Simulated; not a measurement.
# C6H7NO: a spread of methods and bases, part 2 of 2

Gaussian basis; the settings change from run to run. The steps go on from the part before.

### 8 wB97/cc-pVTZ-DK

This run has atoms shaken by 0.03 Å.

in.yaml reads:

```yaml
crystal:
  periodic: [false, false, false]
  atoms:
    - {symbol: N, position_ang: [0.930174, 1.365476, 1.883564]}
    - {symbol: C, position_ang: [0.440607, 0.536004, 0.823916]}
    - {symbol: C, position_ang: [1.195887, -0.719758, 0.594785]}
    - {symbol: C, position_ang: [0.568879, -1.482530, -0.403799]}
    - {symbol: C, position_ang: [-0.534971, -1.137622, -1.246060]}
    - {symbol: C, position_ang: [-1.047105, 0.038288, -0.907247]}
    - {symbol: O, position_ang: [-2.130059, 0.543873, -1.629543]}
    - {symbol: C, position_ang: [-0.582818, 0.906374, 0.119092]}
    - {symbol: H, position_ang: [0.692771, 2.311835, 1.839700]}
    - {symbol: H, position_ang: [1.914728, 1.189454, 2.164229]}
    - {symbol: H, position_ang: [1.907585, -1.034381, 1.149373]}
    - {symbol: H, position_ang: [1.080693, -2.452678, -0.621223]}
    - {symbol: H, position_ang: [-0.931098, -1.772130, -1.899389]}
    - {symbol: H, position_ang: [-2.451048, -0.120178, -2.250461]}
    - {symbol: H, position_ang: [-1.089889, 1.827776, 0.284097]}
basis:
  gaussian: {orbitals: cc-pVTZ-DK}
hamiltonian: {xc: {name: wB97}}
output: {forces: true}
```

Started as:

```sh
> dft run in.yaml --threads 2 --pin off --events-out ev --progress --plain --max-ram 32768MiB --backend cuda --devices 0, --max-vram 18GiB
```

Standard output (excerpt; [...] marks lines left out):

```text
Functional definition: wB97
  name "wB97"
  cite "Chai & Head-Gordon, J. Chem. Phys. 128, 084106 (2008) doi:10.1063/1.2834918"
  cite "Becke, J. Chem. Phys. 107, 8554 (1997) doi:10.1063/1.475007"
[...]
  # The coefficients of nought are those of the uniform gas.
[...]
      + integral(e_c_pw_opposite_spin*poly(b97_u_opposite, 1, cos1, cos2, cos3, cos4))
1755 factors; their error is unknown
536 factors; integrals over basis functions are off by at most 2.1e-5 eV
[...]
mean field -9877.91549677 eV, -363.0066990148 hartree, gradient 7.1e-5 eV, S^2 0.000000; 0 other end points of the search recorded, 0 dependent functions left out
[...]
reference -9877.91548589 eV, -363.0066986149 hartree; 29, 29 occupied and 309, 309 virtual orbitals, 1755 factors
Total energy: -9877.91548589 eV, -363.0066986149 hartree
Relativity: scalar
[...]
Atom 5 at    -1.047105     0.038288    -0.907247 Å, force    -2.667634     2.969967    -0.874473 eV/Å
Atom 6 at    -2.130059     0.543873    -1.629543 Å, force     0.262436    -0.020608     0.515322 eV/Å
Atom 7 at    -0.582818     0.906374     0.119092 Å, force    -3.005898    -0.397612    -3.016452 eV/Å
Atom 8 at     0.692771     2.311835     1.839700 Å, force    -0.292331     1.451525    -0.119180 eV/Å
Atom 9 at     1.914728     1.189454     2.164229 Å, force    -1.376994     0.335039    -0.476187 eV/Å
Atom 10 at     1.907585    -1.034381     1.149373 Å, force     4.949026    -2.030018     3.677982 eV/Å
Atom 11 at     1.080693    -2.452678    -0.621223 Å, force    -0.588982     0.637819     0.162332 eV/Å
Atom 12 at    -0.931098    -1.772130    -1.899389 Å, force    -1.461746    -2.512600    -2.829496 eV/Å
Atom 13 at    -2.451048    -0.120178    -2.250461 Å, force     0.215979     0.104012     0.178811 eV/Å
Atom 14 at    -1.089889     1.827776     0.284097 Å, force    -0.379624     0.555140     0.048360 eV/Å
Dipole moment:     0.184870    -0.046126    -0.054298 e Å
```

Run time: 9 s. Hardware: 1 × H100 (card shared with other runs) with 2 threads of AMD EPYC 7R13, shared host; peak host memory 0.95 GiB.

Largest force 10.864 eV/Å, dipole 0.95 D.

### 9 BLYP/pcseg-2

Options: multiplicity 3.

in.yaml reads:

```yaml
crystal:
  periodic: [false, false, false]
  atoms:
    - {symbol: N, position_ang: [0.952918, 1.327585, 1.885806]}
    - {symbol: C, position_ang: [0.495675, 0.528305, 0.853089]}
    - {symbol: C, position_ang: [1.102107, -0.703365, 0.587702]}
    - {symbol: C, position_ang: [0.598703, -1.514832, -0.411016]}
    - {symbol: C, position_ang: [-0.502343, -1.135423, -1.163494]}
    - {symbol: C, position_ang: [-1.101417, 0.090374, -0.895942]}
    - {symbol: O, position_ang: [-2.180549, 0.534421, -1.589478]}
    - {symbol: C, position_ang: [-0.610327, 0.917353, 0.101543]}
    - {symbol: H, position_ang: [0.714713, 2.303107, 1.820409]}
    - {symbol: H, position_ang: [1.910410, 1.178740, 2.157031]}
    - {symbol: H, position_ang: [1.960583, -1.018483, 1.170311]}
    - {symbol: H, position_ang: [1.075388, -2.467881, -0.611267]}
    - {symbol: H, position_ang: [-0.890036, -1.778948, -1.946443]}
    - {symbol: H, position_ang: [-2.421362, -0.125373, -2.245257]}
    - {symbol: H, position_ang: [-1.104462, 1.864419, 0.287006]}
basis:
  gaussian: {orbitals: pcseg-2}
magnetization: {spin_polarized: true, initial_magnetization: 2}
hamiltonian: {xc: {name: BLYP}}
output: {forces: true}
```

The command is unchanged.

Standard output (excerpt; [...] marks lines left out):

```text
Functional definition: BLYP
  name "BLYP"
  cite "Becke, Phys. Rev. A 38, 3098 (1988) doi:10.1103/PhysRevA.38.3098"
  cite "Lee, Yang & Parr, Phys. Rev. B 37, 785 (1988) doi:10.1103/PhysRevB.37.785"
[...]
1630 factors; their error is unknown
[...]
mean field -9869.78708392 eV, -362.7079853521 hartree, gradient 1.0e-5 eV, S^2 2.008144; 8 other end points of the search recorded, 0 dependent functions left out
[...]
reference -9869.78752294 eV, -362.7080014858 hartree; 30, 28 occupied and 308, 310 virtual orbitals, 1630 factors
Total energy: -9869.78752294 eV, -362.7080014858 hartree
Atom 0 at     0.952918     1.327585     1.885806 Å, force    -0.268734    -0.287069    -0.380821 eV/Å
Atom 1 at     0.495675     0.528305     0.853089 Å, force     1.962735    -0.619798     1.778627 eV/Å
Atom 2 at     1.102107    -0.703365     0.587702 Å, force     0.437614    -0.743546    -0.135231 eV/Å
[...]
Atom 5 at    -1.101417     0.090374    -0.895942 Å, force     0.026364     1.132986     0.639748 eV/Å
Atom 6 at    -2.180549     0.534421    -1.589478 Å, force    -0.465408     0.453480    -0.128444 eV/Å
Atom 7 at    -0.610327     0.917353     0.101543 Å, force    -2.794316     1.546654    -1.503878 eV/Å
Atom 8 at     0.714713     2.303107     1.820409 Å, force    -0.190540     0.771764     0.020649 eV/Å
Atom 9 at     1.910410     1.178740     2.157031 Å, force     0.531963    -0.120190     0.358317 eV/Å
Atom 10 at     1.960583    -1.018483     1.170311 Å, force     0.141536    -0.073486     0.089196 eV/Å
Atom 11 at     1.075388    -2.467881    -0.611267 Å, force     0.074224    -0.064984     0.018208 eV/Å
Atom 12 at    -0.890036    -1.778948    -1.946443 Å, force    -0.123907    -0.072017    -0.104188 eV/Å
Atom 13 at    -2.421362    -0.125373    -2.245257 Å, force    -0.189465    -0.342732    -0.400735 eV/Å
Atom 14 at    -1.104462     1.864419     0.287006 Å, force    -0.109320     0.070446     0.033085 eV/Å
Dipole moment:     0.222742     0.087902     0.061886 e Å
```

It took 13 s on 1 × H100 (card shared with other runs) with 2 threads of AMD EPYC 7R13, shared host; peak host memory 0.99 GiB.

Largest force 3.883 eV/Å, dipole 1.19 D, ⟨S²⟩ 2.008.

### 10 LC-wPBE/x2c-TZVPPall

in.yaml: that of step 9 with these lines changed.

```diff
@@ -19,5 +19,4 @@
 basis:
-  gaussian: {orbitals: pcseg-2}
-magnetization: {spin_polarized: true, initial_magnetization: 2}
-hamiltonian: {xc: {name: BLYP}}
+  gaussian: {orbitals: x2c-TZVPPall}
+hamiltonian: {xc: {name: LC-wPBE}}
 output: {forces: true}
```

Same command.

Standard output (excerpt; [...] marks lines left out):

```text
Functional definition: LC-wPBE
  name "LC-wPBE"
  cite "Vydrov & Scuseria, J. Chem. Phys. 125, 234109 (2006) doi:10.1063/1.2409292"
  cite "Heyd & Scuseria, J. Chem. Phys. 120, 7274 (2004) doi:10.1063/1.1668634"
  cite "Ernzerhof & Perdew, J. Chem. Phys. 109, 3313 (1998) doi:10.1063/1.476928"
  cite "Perdew, Burke & Ernzerhof, Phys. Rev. Lett. 77, 3865 (1996) doi:10.1103/PhysRevLett.77.3865"
  parent pbe
[...]
1799 factors; their error is unknown
536 factors; integrals over basis functions are off by at most 1.7e-5 eV
[...]
mean field -9874.94794308 eV, -362.8976434282 hartree, gradient 7.6e-5 eV, S^2 0.000000; 0 other end points of the search recorded, 0 dependent functions left out
[...]
reference -9874.94794309 eV, -362.8976434284 hartree; 29, 29 occupied and 317, 317 virtual orbitals, 1799 factors
Total energy: -9874.94794309 eV, -362.8976434284 hartree
Relativity: scalar
[...]
Atom 5 at    -1.101417     0.090374    -0.895942 Å, force     0.236913    -0.056552     0.161737 eV/Å
Atom 6 at    -2.180549     0.534421    -1.589478 Å, force    -0.020000    -0.111909    -0.090005 eV/Å
Atom 7 at    -0.610327     0.917353     0.101543 Å, force     0.108042    -0.134654    -0.004130 eV/Å
Atom 8 at     0.714713     2.303107     1.820409 Å, force    -0.001496    -0.057884     0.019433 eV/Å
Atom 9 at     1.910410     1.178740     2.157031 Å, force    -0.059878    -0.000764     0.004130 eV/Å
Atom 10 at     1.960583    -1.018483     1.170311 Å, force    -0.036409     0.011469    -0.018575 eV/Å
Atom 11 at     1.075388    -2.467881    -0.611267 Å, force    -0.018520     0.031130     0.007058 eV/Å
Atom 12 at    -0.890036    -1.778948    -1.946443 Å, force     0.015406     0.025894     0.033491 eV/Å
Atom 13 at    -2.421362    -0.125373    -2.245257 Å, force     0.000780     0.080927     0.055249 eV/Å
Atom 14 at    -1.104462     1.864419     0.287006 Å, force     0.017433    -0.045292    -0.005006 eV/Å
Dipole moment:     0.235169     0.011748    -0.068395 e Å
```

Run time: 5.5 s. Hardware: 1 × H100 (card shared with other runs) with 2 threads of AMD EPYC 7R13, shared host; peak host memory 0.94 GiB.

Largest force 0.337 eV/Å, dipole 1.18 D.

### 11 The runs in one table

```tsv
level	charge	multiplicity	geometry	functions	energy (eV)	time
HSE06/def2-TZVPP	0	3	relaxed	346	-9861.491	28 s
SVWN5/x2c-TZVPPall	0	3	relaxed	346	-9793.466	20 s
wB97/pcseg-2	0	1	relaxed	338	-9874.933	7 s
B97/aug-cc-pVTZ	0	1	relaxed	529	-9873.414	11 s
CAM-B3LYP/aug-cc-pVDZ	0	1	relaxed	247	-9869.730	14 s
B3LYP/def2-TZVP	0	1	relaxed	290	-9877.043	8 s
wB97/cc-pVTZ-DK	0	1	shaken	338	-9877.915	9 s
BLYP/pcseg-2	0	3	relaxed	338	-9869.788	13 s
LC-wPBE/x2c-TZVPPall	0	1	relaxed	346	-9874.948	5.5 s
```

### 12 Results

The summary covers parts 1 to 2.

| quantity | value |
| --- | --- |
| runs | 9 |
| quickest | LC-wPBE/x2c-TZVPPall, 5.5 s |
| slowest | HSE06/def2-TZVPP, 28 s |
| spread of total energies, same state and geometry | 7.3 eV |
| dipole, same state and geometry | 1.11 to 1.21 D |

What this shows: Run time spans a factor of 5, from LC-wPBE/x2c-TZVPPall to HSE06/def2-TZVPP. The jobs differ in tasks and options as well as level. At the PBE0-D4/def2-TZVP geometry and in the same state, runs without warnings or point charges leave forces up to 0.40 eV/Å (B97/aug-cc-pVTZ), against 10.9 eV/Å where the atoms were moved. At that geometry and state the dipole changes by 9 % between the lowest and highest value.
